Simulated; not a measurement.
# BGeO (quartet): inputs that go wrong at a displaced geometry (v2)

2 inputs are run for BGeO (quartet) as typed; the log has to tell whether the result can be used and what must change.

Computed with an electronic-structure code, Gaussian basis. Level: the settings change from run to run.

18 further runs of the same task are left out: 4 that didn't finish, 14 set aside as unsound or not needed.

**1. The system**

The geometry is a PBE0/def2-TZVP stationary point (not a proven minimum) with its atoms shifted at random (size 0.100 Å). No spin-orbit coupling is included. 

3 atoms, charge 0, spin multiplicity 4.

Atoms are counted from 1 here; the program's logs count them from 0.

Bond lengths: Ge1–B2 1.970 Å, B2–O3 1.219 Å. Angles: Ge1–B2–O3 171.4°.

**2. Input 1**

in.yaml

```yaml
crystal:
  periodic: [false, false, false]
  atoms:
    - {symbol: Ge, position_ang: [0.084376, 0.005225, 1.714098]}
    - {symbol: B, position_ang: [-0.080498, 0.013599, -0.248909]}
    - {symbol: O, position_ang: [-0.003878, -0.018825, -1.465189]}
basis:
  gaussian: {orbitals: cc-pVDZ}
magnetization: {spin_polarized: false, initial_magnetization: 3}
hamiltonian: {xc: pbe}
correlation: {method: sc_nevpt2, electrons: outside_noble_gas, active_space: {window: {electrons: 5, orbitals: 5}}}
accuracy: high
```

Started as:

```console
$ dft run in.yaml --threads 1 --pin off --events-out ev --progress --plain --max-ram 2393MiB
```

Standard output:

```text
Error: invalid value for `correlation.active_space`: it starts from restricted Hartree–Fock orbitals; set hamiltonian.xc: hf without magnetization.spin_polarized
```

It took 0.03 s on 1 thread of Arm Neoverse V1, shared host.

Diagnosis: The run was refused. An active space is asked on a functional's orbitals. Cure: start from Hartree-Fock.

**3. Input 2**

in.yaml

```yaml
crystal:
  periodic: [false, false, false]
  atoms:
    - {symbol: Ge, position_ang: [0.084376, 0.005225, 1.714098]}
    - {symbol: B, position_ang: [-0.080498, 0.013599, -0.248909]}
    - {symbol: O, position_ang: [-0.003878, -0.018825, -1.465189]}
basis:
  gaussian: {orbitals: STO-3G}
magnetization: {spin_polarized: false, initial_magnetization: 3}
correlation: {active_space: {ras: {orbitals: [5, 3, 4], electrons: 10, max_holes: 2, max_particles: 2}, fixed_orbitals: true}}
```

The command is unchanged.

Standard output:

```text
Functional definition: HF
  name "HF"
  cite "Fock, Z. Phys. 61, 126 (1930) doi:10.1007/BF01340294"
  parent pbe
  exchange = exact_x
  correlation = 0
311 factors; integrals over basis functions are off by at most 3.7e-5 eV
mean field evaluation 1: about -58497.4643 eV, gradient 3.0e1 eV
mean field evaluation 2: about -58497.4860 eV, gradient 3.0e1 eV
mean field evaluation 4: about -58501.8074 eV, gradient 3.7e0 eV
mean field evaluation 8: about -58502.0852 eV, gradient 3.8e-2 eV
mean field evaluation 16: about -58498.8112 eV, gradient 1.9e-2 eV
mean field evaluation 32: about -58498.8083 eV, gradient 5.1e-2 eV
mean field -58502.08166484 eV, -2149.9118470477 hartree, gradient 1.5e-6 eV, S^2 3.750000; 2 other end points of the search recorded, 0 dependent functions left out
reference -58502.08166484 eV, -2149.9118470477 hartree; 24, 21 occupied and 4, 7 virtual orbitals, 311 factors
Error: 10 electrons in 12 orbitals form no window around the highest filled level of the reference
```

Wall time 0.51 s (1 thread of Arm Neoverse V1, shared host).

What is wrong: The run stopped with an error. The electron count of the restricted space is wrong. To mend it, count the correlated electrons again.

**4. Summary**

| input | level | ended | cause | time |
| --- | --- | --- | --- | --- |
| 1 | NEVPT2(5,5)/cc-pVDZ | refused | an active space is asked on a functional's orbitals | 0.03 s |
| 2 | CISD/STO-3G | stopped by an error | the electron count of the restricted space is wrong | 0.51 s |

1 refused, 1 stopped by an error.
